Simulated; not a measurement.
**VRu: straining the crystal, equal strain of all cell vectors**

Aim: apply equal strain of all cell vectors to VRu from -3 to +3 %, where the shape is held and the atoms relax, and follow energy, stress and any gap.

Method: DFT PBE, scalar-relativistic, plane waves, PAW.

### Step 1. Starting point

The structure is cubic, space group Pm-3m (No. 221). Conventional cell: a = 3.005 Å, b = 3.005 Å, c = 3.005 Å, α = 90.00°, β = 90.00°, γ = 90.00°. V (site symmetry m-3m) is surrounded by 8 Ru at 2.60 Å. Ru (site symmetry m-3m) has 8 V at 2.60 Å as nearest neighbours.

As a file:

```
CELL_PARAMETERS angstrom
3.00476 0.00000 0.00000
0.00000 3.00476 0.00000
0.00000 0.00000 3.00476
ATOMIC_POSITIONS crystal
V 0.50000 0.50000 0.50000
Ru 0.00000 0.00000 0.00000
```

It is the result of an earlier relaxation at this level (volume 13.56 Å³/atom; gap on the mesh: none (metal)).

The unstrained cell comes from an earlier run at this level (2 atoms, E(σ→0) -8791.5465 eV, gap none (metal)).

### Step 2. At -1.0 %

input.yaml reads:

```yaml
crystal:
  lattice:
    - [2.9747081455, 0.0, 0.0]
    - [0.0, 2.9747081455, 0.0]
    - [0.0, 0.0, 2.9747081455]
  atoms:
    - { symbol: V, position: [0.5, 0.5, 0.5] }
    - { symbol: Ru, position: [0.0, 0.0, 0.0] }
basis:
  ecutwfc: 420
kpoints:
  mp_grid: { grid: [14, 14, 14] }
hamiltonian:
  xc: pbe
scf:
  occupations: { method: gaussian, width: 0.1 }
output:
  forces: true
  stress: true
  eigenvalues: true
```

Output, cut to the lines that bear on the results:

```text
Warning: RAYON_NUM_THREADS=1 ignored (pool sized by the plan → 1); use --threads N
[...]
Pseudopotentials: kind: paw
Pseudopotential: V, paw, valence charge 13, recommended cutoff 420 eV (normal), V.paw
Pseudopotential: Ru, paw, valence charge 16, recommended cutoff 420 eV (normal), Ru.paw
Functional definition: PBE
[...]
Crystal: 2 atoms, lattice volume = 26.323 Å³
Basis set: ecut = 420 eV, 485 PW (Γ), exchange–correlation on 40×40×40 points (8 copies of the dense FFT grid, shifted against one another)
Bands: 19, of which v1, the nominal top of the filled ones, is band 15 counted from 1 (14 counted from 0)
Symmetry: 48 space group operations
Space group: Pm-3m (ITA 221), of the structure as read, at distance tolerance 3.0e-5 Å
k-points: 120 of 2744
[...]
SCF iter   1: F=—  HF=-8791.535509 eV  |F-HF|=—  |Δ(HF+E_count)|=         —  Δρ=6.49e-3  dr2=2.97e-3  ethr=1.77e-3  ⟨swp⟩=5.0  Hψ=9087  notcnv=0
[...]
SCF iter   6: F=-8791.535691 eV  HF=-8791.535691 eV  |F-HF|=3.67e-10  |Δ(HF+E_count)|=   6.05e-9  Δρ=3.82e-6  dr2=9.93e-10  ethr=7.11e-11  ⟨swp⟩=1.9  Hψ=7048  notcnv=0
[...]
SCF converged after 6 iterations
Free energy (F): -8791.535691 eV
[...]
E sigma→0 (E₀):  -8791.527372 eV
Entropy (-TS):   -0.016637 eV (-8.318 meV/atom)
Fermi energy:    21.422474 eV
[...]
--- Forces (eV/Å), atoms counted from 1 ---
  atom   1  V      0.00000000    -0.00000000    -0.00000000
  atom   2  Ru    -0.00000000     0.00000000     0.00000000
[...]
--- Stress (GPa, compression-positive) ---
        8.043985       0.000000       0.000000
        0.000000       8.043985      -0.000000
        0.000000      -0.000000       8.043985
  P = ⅓ Tr σ = 8.0440 GPa (80.440 kbar)
--- Band table (eV; the first three rows and the last of 120) ---
  k-point 0: bands = ["-51.8989", "-43.4161", "-21.8325", "-21.8325", "-21.8325", "-17.1460", "-17.1460", "-17.1460", "13.2953", "15.5320", "15.5320", "19.2318", "19.2318", "19.2318", "22.0664", "22.0664", "23.6946", "23.6946", "23.6946"]
[...]
```

It took 1.6 s on 1 thread of an x86-64 CPU, shared host; peak memory 0.41 GiB.

The cell is held at each strain. Atoms start from the nearest strain of the same sign that is done. Symmetry fixes all atoms here, so a single point is enough.

### Step 3. At +1.0 %

Changes to input.yaml since step 2:

```diff
@@ -2,5 +2,5 @@
   lattice:
-    - [2.9747081455, 0.0, 0.0]
-    - [0.0, 2.9747081455, 0.0]
-    - [0.0, 0.0, 2.9747081455]
+    - [3.0348032596, 0.0, 0.0]
+    - [0.0, 3.0348032596, 0.0]
+    - [0.0, 0.0, 3.0348032596]
   atoms:
```

Output, cut to the lines that bear on the results:

```text
Warning: RAYON_NUM_THREADS=1 ignored (pool sized by the plan → 1); use --threads N
[...]
Pseudopotentials: kind: paw
Pseudopotential: V, paw, valence charge 13, recommended cutoff 420 eV (normal), V.paw
Pseudopotential: Ru, paw, valence charge 16, recommended cutoff 420 eV (normal), Ru.paw
Functional definition: PBE
[...]
Crystal: 2 atoms, lattice volume = 27.951 Å³
Basis set: ecut = 420 eV, 515 PW (Γ), exchange–correlation on 48×48×48 points (8 copies of the dense FFT grid, shifted against one another)
Bands: 19, of which v1, the nominal top of the filled ones, is band 15 counted from 1 (14 counted from 0)
Symmetry: 48 space group operations
Space group: Pm-3m (ITA 221), of the structure as read, at distance tolerance 3.0e-5 Å
k-points: 120 of 2744
[...]
SCF iter   1: F=—  HF=-8791.536707 eV  |F-HF|=—  |Δ(HF+E_count)|=         —  Δρ=6.72e-3  dr2=7.25e-3  ethr=1.77e-3  ⟨swp⟩=5.0  Hψ=9013  notcnv=0
[...]
SCF iter   6: F=-8791.536713 eV  HF=-8791.536713 eV  |F-HF|=1.43e-9  |Δ(HF+E_count)|=   8.49e-8  Δρ=8.68e-6  dr2=4.21e-9  ethr=3.45e-10  ⟨swp⟩=5.1  Hψ=9909  notcnv=0
[...]
SCF converged after 6 iterations
Free energy (F): -8791.536713 eV
[...]
E sigma→0 (E₀):  -8791.527522 eV
Entropy (-TS):   -0.018383 eV (-9.192 meV/atom)
Fermi energy:    19.945631 eV
[...]
--- Forces (eV/Å), atoms counted from 1 ---
  atom   1  V      0.00000000    -0.00000000    -0.00000000
  atom   2  Ru    -0.00000000     0.00000000    -0.00000000
[...]
--- Stress (GPa, compression-positive) ---
       -7.012869       0.000000       0.000000
        0.000000      -7.012869       0.000000
        0.000000       0.000000      -7.012869
  P = ⅓ Tr σ = -7.0129 GPa (-70.129 kbar)
--- Band table (eV; the first three rows and the last of 120) ---
  k-point 0: bands = ["-53.2694", "-44.9359", "-23.1997", "-23.1997", "-23.1997", "-18.6730", "-18.6730", "-18.6730", "12.1011", "14.5268", "14.5268", "17.9114", "17.9114", "17.9114", "20.5402", "20.5402", "22.0156", "22.0156", "22.0156"]
[...]
```

Wall time 1.7 s (1 thread of an x86-64 CPU, shared host); peak memory 0.38 GiB.

### Step 4. Strain -2.0 %

Changes to input.yaml since step 3:

```diff
@@ -2,5 +2,5 @@
   lattice:
-    - [3.0348032596, 0.0, 0.0]
-    - [0.0, 3.0348032596, 0.0]
-    - [0.0, 0.0, 3.0348032596]
+    - [2.9446605885, 0.0, 0.0]
+    - [0.0, 2.9446605885, 0.0]
+    - [0.0, 0.0, 2.9446605885]
   atoms:
```

Output, cut to the lines that bear on the results:

```text
Warning: RAYON_NUM_THREADS=1 ignored (pool sized by the plan → 1); use --threads N
[...]
Pseudopotentials: kind: paw
Pseudopotential: V, paw, valence charge 13, recommended cutoff 420 eV (normal), V.paw
Pseudopotential: Ru, paw, valence charge 16, recommended cutoff 420 eV (normal), Ru.paw
Functional definition: PBE
[...]
Crystal: 2 atoms, lattice volume = 25.533 Å³
Basis set: ecut = 420 eV, 485 PW (Γ), exchange–correlation on 40×40×40 points (8 copies of the dense FFT grid, shifted against one another)
Bands: 19, of which v1, the nominal top of the filled ones, is band 15 counted from 1 (14 counted from 0)
Symmetry: 48 space group operations
Space group: Pm-3m (ITA 221), of the structure as read, at distance tolerance 2.9e-5 Å
k-points: 120 of 2744
[...]
SCF iter   1: F=—  HF=-8791.473766 eV  |F-HF|=—  |Δ(HF+E_count)|=         —  Δρ=6.62e-3  dr2=2.77e-3  ethr=1.77e-3  ⟨swp⟩=5.0  Hψ=8978  notcnv=0
[...]
SCF iter   6: F=-8791.473749 eV  HF=-8791.473749 eV  |F-HF|=1.78e-10  |Δ(HF+E_count)|=   1.34e-8  Δρ=4.21e-6  dr2=1.59e-9  ethr=7.23e-11  ⟨swp⟩=2.2  Hψ=7229  notcnv=0
[...]
SCF converged after 6 iterations
Free energy (F): -8791.473749 eV
[...]
E sigma→0 (E₀):  -8791.465832 eV
Entropy (-TS):   -0.015834 eV (-7.917 meV/atom)
Fermi energy:    22.202086 eV
[...]
--- Forces (eV/Å), atoms counted from 1 ---
  atom   1  V      0.00000000    -0.00000000    -0.00000000
  atom   2  Ru    -0.00000000    -0.00000000     0.00000000
[...]
--- Stress (GPa, compression-positive) ---
       17.339760       0.000000       0.000000
        0.000000      17.339760       0.000000
        0.000000       0.000000      17.339760
  P = ⅓ Tr σ = 17.3398 GPa (173.398 kbar)
--- Band table (eV; the first three rows and the last of 120) ---
  k-point 0: bands = ["-51.1745", "-42.6145", "-21.1100", "-21.1100", "-21.1100", "-16.3394", "-16.3394", "-16.3394", "13.9376", "16.0600", "16.0600", "19.9289", "19.9289", "19.9289", "22.8724", "22.8724", "24.5839", "24.5839", "24.5839"]
[...]
```

It took 1.6 s on 1 thread of an x86-64 CPU, shared host; peak memory 0.4 GiB.

### Step 5. At +2.0 %

Changes to input.yaml since step 4:

```diff
@@ -2,5 +2,5 @@
   lattice:
-    - [2.9446605885, 0.0, 0.0]
-    - [0.0, 2.9446605885, 0.0]
-    - [0.0, 0.0, 2.9446605885]
+    - [3.0648508166, 0.0, 0.0]
+    - [0.0, 3.0648508166, 0.0]
+    - [0.0, 0.0, 3.0648508166]
   atoms:
```

Output, cut to the lines that bear on the results:

```text
Warning: RAYON_NUM_THREADS=1 ignored (pool sized by the plan → 1); use --threads N
[...]
Pseudopotentials: kind: paw
Pseudopotential: V, paw, valence charge 13, recommended cutoff 420 eV (normal), V.paw
Pseudopotential: Ru, paw, valence charge 16, recommended cutoff 420 eV (normal), Ru.paw
Functional definition: PBE
[...]
Crystal: 2 atoms, lattice volume = 28.789 Å³
Basis set: ecut = 420 eV, 587 PW (Γ), exchange–correlation on 48×48×48 points (8 copies of the dense FFT grid, shifted against one another)
Bands: 19, of which v1, the nominal top of the filled ones, is band 15 counted from 1 (14 counted from 0)
Symmetry: 48 space group operations
Space group: Pm-3m (ITA 221), of the structure as read, at distance tolerance 3.1e-5 Å
k-points: 120 of 2744
[...]
SCF iter   1: F=—  HF=-8791.483967 eV  |F-HF|=—  |Δ(HF+E_count)|=         —  Δρ=6.82e-3  dr2=1.00e-2  ethr=1.77e-3  ⟨swp⟩=5.0  Hψ=9067  notcnv=0
[...]
SCF iter   6: F=-8791.483810 eV  HF=-8791.483810 eV  |F-HF|=6.66e-10  |Δ(HF+E_count)|=   2.22e-7  Δρ=9.97e-6  dr2=7.81e-9  ethr=3.45e-10  ⟨swp⟩=3.1  Hψ=9020  notcnv=0
[...]
SCF converged after 6 iterations
Free energy (F): -8791.483810 eV
[...]
E sigma→0 (E₀):  -8791.474148 eV
Entropy (-TS):   -0.019325 eV (-9.662 meV/atom)
Fermi energy:    19.246521 eV
[...]
--- Forces (eV/Å), atoms counted from 1 ---
  atom   1  V      0.00000000    -0.00000000    -0.00000000
  atom   2  Ru    -0.00000000    -0.00000000    -0.00000000
[...]
--- Stress (GPa, compression-positive) ---
      -13.031704       0.000000       0.000000
       -0.000000     -13.031704       0.000000
        0.000000       0.000000     -13.031704
  P = ⅓ Tr σ = -13.0317 GPa (-130.317 kbar)
--- Band table (eV; the first three rows and the last of 120) ---
  k-point 0: bands = ["-53.9170", "-45.6557", "-23.8460", "-23.8460", "-23.8460", "-19.3953", "-19.3953", "-19.3953", "11.5454", "14.0486", "14.0486", "17.2864", "17.2864", "17.2864", "19.8180", "19.8180", "21.2233", "21.2233", "21.2233"]
[...]
```

It took 1.9 s on 1 thread of an x86-64 CPU, shared host; peak memory 0.38 GiB.

### Step 6. At -3.0 %

Changes to input.yaml since step 5:

```diff
@@ -2,5 +2,5 @@
   lattice:
-    - [3.0648508166, 0.0, 0.0]
-    - [0.0, 3.0648508166, 0.0]
-    - [0.0, 0.0, 3.0648508166]
+    - [2.9146130315, 0.0, 0.0]
+    - [0.0, 2.9146130315, 0.0]
+    - [0.0, 0.0, 2.9146130315]
   atoms:
```

Output, cut to the lines that bear on the results:

```text
Warning: RAYON_NUM_THREADS=1 ignored (pool sized by the plan → 1); use --threads N
[...]
Pseudopotentials: kind: paw
Pseudopotential: V, paw, valence charge 13, recommended cutoff 420 eV (normal), V.paw
Pseudopotential: Ru, paw, valence charge 16, recommended cutoff 420 eV (normal), Ru.paw
Functional definition: PBE
[...]
Crystal: 2 atoms, lattice volume = 24.760 Å³
Basis set: ecut = 420 eV, 461 PW (Γ), exchange–correlation on 40×40×40 points (8 copies of the dense FFT grid, shifted against one another)
Bands: 19, of which v1, the nominal top of the filled ones, is band 15 counted from 1 (14 counted from 0)
Symmetry: 48 space group operations
Space group: Pm-3m (ITA 221), of the structure as read, at distance tolerance 2.9e-5 Å
k-points: 120 of 2744
[...]
SCF iter   1: F=—  HF=-8791.365576 eV  |F-HF|=—  |Δ(HF+E_count)|=         —  Δρ=7.19e-3  dr2=4.76e-3  ethr=1.77e-3  ⟨swp⟩=5.0  Hψ=9150  notcnv=0
[...]
SCF iter   6: F=-8791.364940 eV  HF=-8791.364940 eV  |F-HF|=4.68e-8  |Δ(HF+E_count)|=   1.91e-7  Δρ=1.71e-5  dr2=5.44e-8  ethr=3.45e-10  ⟨swp⟩=3.3  Hψ=8885  notcnv=0
[...]
SCF converged after 6 iterations
Free energy (F): -8791.364940 eV
[...]
E sigma→0 (E₀):  -8791.357371 eV
Entropy (-TS):   -0.015139 eV (-7.570 meV/atom)
Fermi energy:    23.010604 eV
[...]
--- Forces (eV/Å), atoms counted from 1 ---
  atom   1  V      0.00000000    -0.00000000     0.00000000
  atom   2  Ru    -0.00000000     0.00000000     0.00000000
[...]
--- Stress (GPa, compression-positive) ---
       28.006547      -0.000000       0.000000
       -0.000000      28.006547       0.000000
        0.000000       0.000000      28.006547
  P = ⅓ Tr σ = 28.0065 GPa (280.065 kbar)
--- Band table (eV; the first three rows and the last of 120) ---
  k-point 0: bands = ["-50.4232", "-41.7840", "-20.3606", "-20.3606", "-20.3606", "-15.5026", "-15.5026", "-15.5026", "14.6127", "16.6057", "16.6057", "20.6520", "20.6520", "20.6520", "23.7084", "23.7084", "25.5081", "25.5081", "25.5081"]
[...]
```

Run time: 1.5 s. Hardware: 1 thread of an x86-64 CPU, shared host; peak memory 0.4 GiB.

### Step 7. The cell strained by +3.0 %

Changes to input.yaml since step 6:

```diff
@@ -2,5 +2,5 @@
   lattice:
-    - [2.9146130315, 0.0, 0.0]
-    - [0.0, 2.9146130315, 0.0]
-    - [0.0, 0.0, 2.9146130315]
+    - [3.0948983736, 0.0, 0.0]
+    - [0.0, 3.0948983736, 0.0]
+    - [0.0, 0.0, 3.0948983736]
   atoms:
```

Output, cut to the lines that bear on the results:

```text
Warning: RAYON_NUM_THREADS=1 ignored (pool sized by the plan → 1); use --threads N
[...]
Pseudopotentials: kind: paw
Pseudopotential: V, paw, valence charge 13, recommended cutoff 420 eV (normal), V.paw
Pseudopotential: Ru, paw, valence charge 16, recommended cutoff 420 eV (normal), Ru.paw
Functional definition: PBE
[...]
Crystal: 2 atoms, lattice volume = 29.644 Å³
Basis set: ecut = 420 eV, 587 PW (Γ), exchange–correlation on 48×48×48 points (8 copies of the dense FFT grid, shifted against one another)
Bands: 19, of which v1, the nominal top of the filled ones, is band 15 counted from 1 (14 counted from 0)
Symmetry: 48 space group operations
Space group: Pm-3m (ITA 221), of the structure as read, at distance tolerance 3.1e-5 Å
k-points: 120 of 2744
[...]
SCF iter   1: F=—  HF=-8791.400379 eV  |F-HF|=—  |Δ(HF+E_count)|=         —  Δρ=6.72e-3  dr2=1.19e-2  ethr=1.77e-3  ⟨swp⟩=4.8  Hψ=9016  notcnv=0
[...]
SCF iter   6: F=-8791.400092 eV  HF=-8791.400092 eV  |F-HF|=3.59e-9  |Δ(HF+E_count)|=   2.85e-7  Δρ=1.08e-5  dr2=1.34e-8  ethr=3.45e-10  ⟨swp⟩=3.1  Hψ=9095  notcnv=0
[...]
SCF converged after 6 iterations
Free energy (F): -8791.400092 eV
[...]
E sigma→0 (E₀):  -8791.389919 eV
Entropy (-TS):   -0.020346 eV (-10.173 meV/atom)
Fermi energy:    18.572351 eV
[...]
--- Forces (eV/Å), atoms counted from 1 ---
  atom   1  V      0.00000000     0.00000000    -0.00000000
  atom   2  Ru    -0.00000000    -0.00000000    -0.00000000
[...]
--- Stress (GPa, compression-positive) ---
      -18.188576       0.000000       0.000000
        0.000000     -18.188576       0.000000
        0.000000       0.000000     -18.188576
  P = ⅓ Tr σ = -18.1886 GPa (-181.886 kbar)
--- Band table (eV; the first three rows and the last of 120) ---
  k-point 0: bands = ["-54.5404", "-46.3498", "-24.4682", "-24.4682", "-24.4682", "-20.0915", "-20.0915", "-20.0915", "11.0154", "13.5858", "13.5858", "16.6839", "16.6839", "16.6839", "19.1218", "19.1218", "20.4608", "20.4608", "20.4608"]
[...]
```

It took 1.8 s on 1 thread of an x86-64 CPU, shared host; peak memory 0.41 GiB.

### Step 8. The series

| strain (%) | ΔE (meV/atom) | a (Å) | b (Å) | c (Å) | σxx | σyy | σzz |
| --- | --- | --- | --- | --- | --- | --- | --- |
| -3.0 | 94.6 | 2.915 | 2.915 | 2.915 | 28.01 | 28.01 | 28.01 |
| -2.0 | 40.4 | 2.945 | 2.945 | 2.945 | 17.34 | 17.34 | 17.34 |
| -1.0 | 9.6 | 2.975 | 2.975 | 2.975 | 8.04 | 8.04 | 8.04 |
| +0.0 | 0.0 | 3.005 | 3.005 | 3.005 | -0.03 | -0.03 | -0.03 |
| +1.0 | 9.5 | 3.035 | 3.035 | 3.035 | -7.01 | -7.01 | -7.01 |
| +2.0 | 36.2 | 3.065 | 3.065 | 3.065 | -13.03 | -13.03 | -13.03 |
| +3.0 | 78.3 | 3.095 | 3.095 | 3.095 | -18.19 | -18.19 | -18.19 |

ΔE is over the unstrained cell. Stress in GPa, positive in compression, on the Cartesian axes of the input. 

### Step 9. Summary of results

| quantity | value |
| --- | --- |
| largest energy cost | 94.6 meV/atom at -3.0 % |
| (1/V) d²E/dε² at zero strain, cubic fit | 2270 GPa |

In words: From the curvature follows nine times the bulk modulus at fixed shape: 2270 GPa. Compression by 3 % costs 94.6 meV/atom and stretching 78.3: bonds stiffen when squeezed and soften when pulled.
